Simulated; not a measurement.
**Rb⁴⁺ in [Ar] 3d10 4s2 4p3: an all-electron calculation**

Wanted: eigenvalues, radial structure and energy terms of the rubidium ion Rb4+.

The numbers are computed with a radial shooting solver on a logarithmic mesh, Libxc functionals (scalar-relativistic Kohn-Sham, exchange-only B88, spin-polarised, spherical densities, point nucleus; open shells are filled with parallel spins first), except any that are marked as measured or tabulated.

## (1) The system

| Quantity | Value |
| --- | --- |
| element | rubidium (Z = 37) |
| charge | +4 |
| electrons | 33 |
| configuration | [Ar] 3d10 4s2 4p3 |

Outer shells as boxes (Hund's rule):

Rb⁴⁺
```
[Ar] core
3d [↑↓][↑↓][↑↓][↑↓][↑↓]
4s [↑↓]
4p [↑ ][↑ ][↑ ]
```

In the logs a row gives level, spin channel, occupation and eigenvalue; Etot, Ekin, Encl (electron-nucleus), Eh (Hartree) and Exc are energies, all in hartree; err is the last residual, it the number of iterations.

## (2) The run

Input:

```text
Z 37
configuration [Ar] 3d10 4s2 4p3 5s0 4d0
relativity scalar-relativistic
functional b88,
spin polarised
nucleus point
c 137.035999084
```

Log:

```text
1s      1   1.0000        -554.53844275
2s      1   1.0000         -75.71185060
2p      1   3.0000         -67.34947137
3s      1   1.0000         -12.81554142
3p      1   3.0000         -10.13278246
3d      1   5.0000          -5.69188658
4s      1   1.0000          -2.90749693
4p      1   3.0000          -2.24854288
5s      1   0.0000          -1.10395500
4d      1   0.0000          -1.31390671
1s      2   1.0000        -554.52566937
2s      2   1.0000         -75.70466474
2p      2   3.0000         -67.33745000
3s      2   1.0000         -12.79816293
3p      2   3.0000         -10.11293722
3d      2   5.0000          -5.66790377
4s      2   1.0000          -2.73866556
4p      2   0.0000          -2.07883488
5s      2   0.0000          -1.04369291
4d      2   0.0000          -1.17288406
Etot -2975.524361834446
Ekin 3049.181511755188
Encl -7111.655498789485
Eh 1184.9702095444911
Exc -98.02058434463964
err 4.5532927825838695e-09
it 14
```

## (3) Orbitals and density

Sizes of the orbitals, from the radial functions (bohr):

| level | occupation | energy (eV) | <r> | outermost maximum (interpolated) | 90 % within | nodes |
| --- | --- | --- | --- | --- | --- | --- |
| 1s up | 1 | -15089.8 | 0.04029 | 0.0263 | 0.0721 | 0 |
| 1s down | 1 | -15089.4 | 0.04029 | 0.0263 | 0.0721 | 0 |
| 2s up | 1 | -2060.2 | 0.1778 | 0.150 | 0.275 | 1 |
| 2s down | 1 | -2060.0 | 0.1778 | 0.150 | 0.275 | 1 |
| 2p up | 3 | -1832.7 | 0.1551 | 0.120 | 0.253 | 0 |
| 2p down | 3 | -1832.3 | 0.1551 | 0.120 | 0.253 | 0 |
| 3s up | 1 | -348.73 | 0.5104 | 0.451 | 0.758 | 2 |
| 3s down | 1 | -348.26 | 0.5101 | 0.451 | 0.757 | 2 |
| 3p up | 3 | -275.73 | 0.5184 | 0.446 | 0.789 | 1 |
| 3p down | 3 | -275.19 | 0.5177 | 0.446 | 0.787 | 1 |
| 3d up | 5 | -154.88 | 0.5241 | 0.392 | 0.854 | 0 |
| 3d down | 5 | -154.23 | 0.5215 | 0.392 | 0.847 | 0 |
| 4s up | 1 | -79.117 | 1.362 | 1.23 | 1.97 | 3 |
| 4s down | 1 | -74.523 | 1.360 | 1.21 | 1.98 | 3 |
| 4p up | 3 | -61.186 | 1.515 | 1.35 | 2.22 | 2 |
| 4p down | 0 | -56.568 | 1.528 | 1.34 | 2.26 | 2 |
| 4d up | 0 | -35.753 | 1.967 | 1.70 | 2.94 | 1 |
| 4d down | 0 | -31.916 | 2.073 | 1.76 | 3.14 | 1 |
| 5s up | 0 | -30.040 | 2.968 | 2.82 | 4.20 | 4 |

Radial density 4πr²ρ:

| r (bohr) | 4πr²ρ (e/bohr) |
| --- | --- |
| 0.00136 | 0.9416 |
| 0.00203 | 1.935 |
| 0.00305 | 3.936 |
| 0.00456 | 7.606 |
| 0.00685 | 14.08 |
| 0.0102 | 23.72 |
| 0.0154 | 35.67 |
| 0.0229 | 44.73 |
| 0.0342 | 45.01 |
| 0.0515 | 38.88 |
| 0.0768 | 42.30 |
| 0.115 | 54.87 |
| 0.172 | 46.68 |
| 0.259 | 31.61 |
| 0.386 | 38.79 |
| 0.576 | 28.40 |
| 0.867 | 9.373 |
| 1.29 | 5.185 |
| 1.94 | 1.988 |
| 2.90 | 0.1680 |

Radial Coulomb (F) and exchange (G) integrals, eV:

| integral | shells | value |
| --- | --- | --- |
| F0 | 4p, 4p | 16.153 |
| F2 | 4p, 4p | 8.612 |
| F0 | 4p, 4s | 16.969 |
| G1 | 4p, 4s | 11.549 |
| F0 | 4p, 3d | 20.773 |
| F2 | 4p, 3d | 4.779 |
| G1 | 4p, 3d | 1.619 |
| G3 | 4p, 3d | 1.527 |
| F0 | 4p, 3p | 20.793 |
| F2 | 4p, 3p | 4.712 |

X-ray form factor f at sin θ/λ (1/Å): 0.05: 32.67, 0.15: 30.35, 0.25: 26.93, 0.4: 22.09, 0.6: 17.15, 1: 10.26, 1.5: 6.57.

## (4) Results

```
                        quantity                   value
                    total energy     -2975.52436 hartree
exchange-correlation share of it                  3.29 %
                            −T/E                  1.0248
          highest occupied level       4p up, -61.186 eV
    most extended occupied level  4p up, <r> = 1.52 bohr
 radius at density 0.001 e/bohr³               3.03 bohr
    maxima of the radial density                       3
         ionisation energy, NIST        68.4 (theory) eV
```

**Reading.** 4 principal shells are occupied and 3 maxima appear in the radial density; where shells overlap, one shows as a shoulder or not at all. −T/E is 1.025: with relativity the kinetic term as defined here no longer equals −E. Minus the highest eigenvalue, 61.186 eV, is 89 % of the tabulated ionisation energy (68.4 eV); the potential of a semilocal functional falls off too fast, so its top eigenvalue is too shallow. Open shells are spherical and high-spin; term and fine-structure splittings are not resolved.

The run behind this took 0.21 s on one thread (processor not recorded).
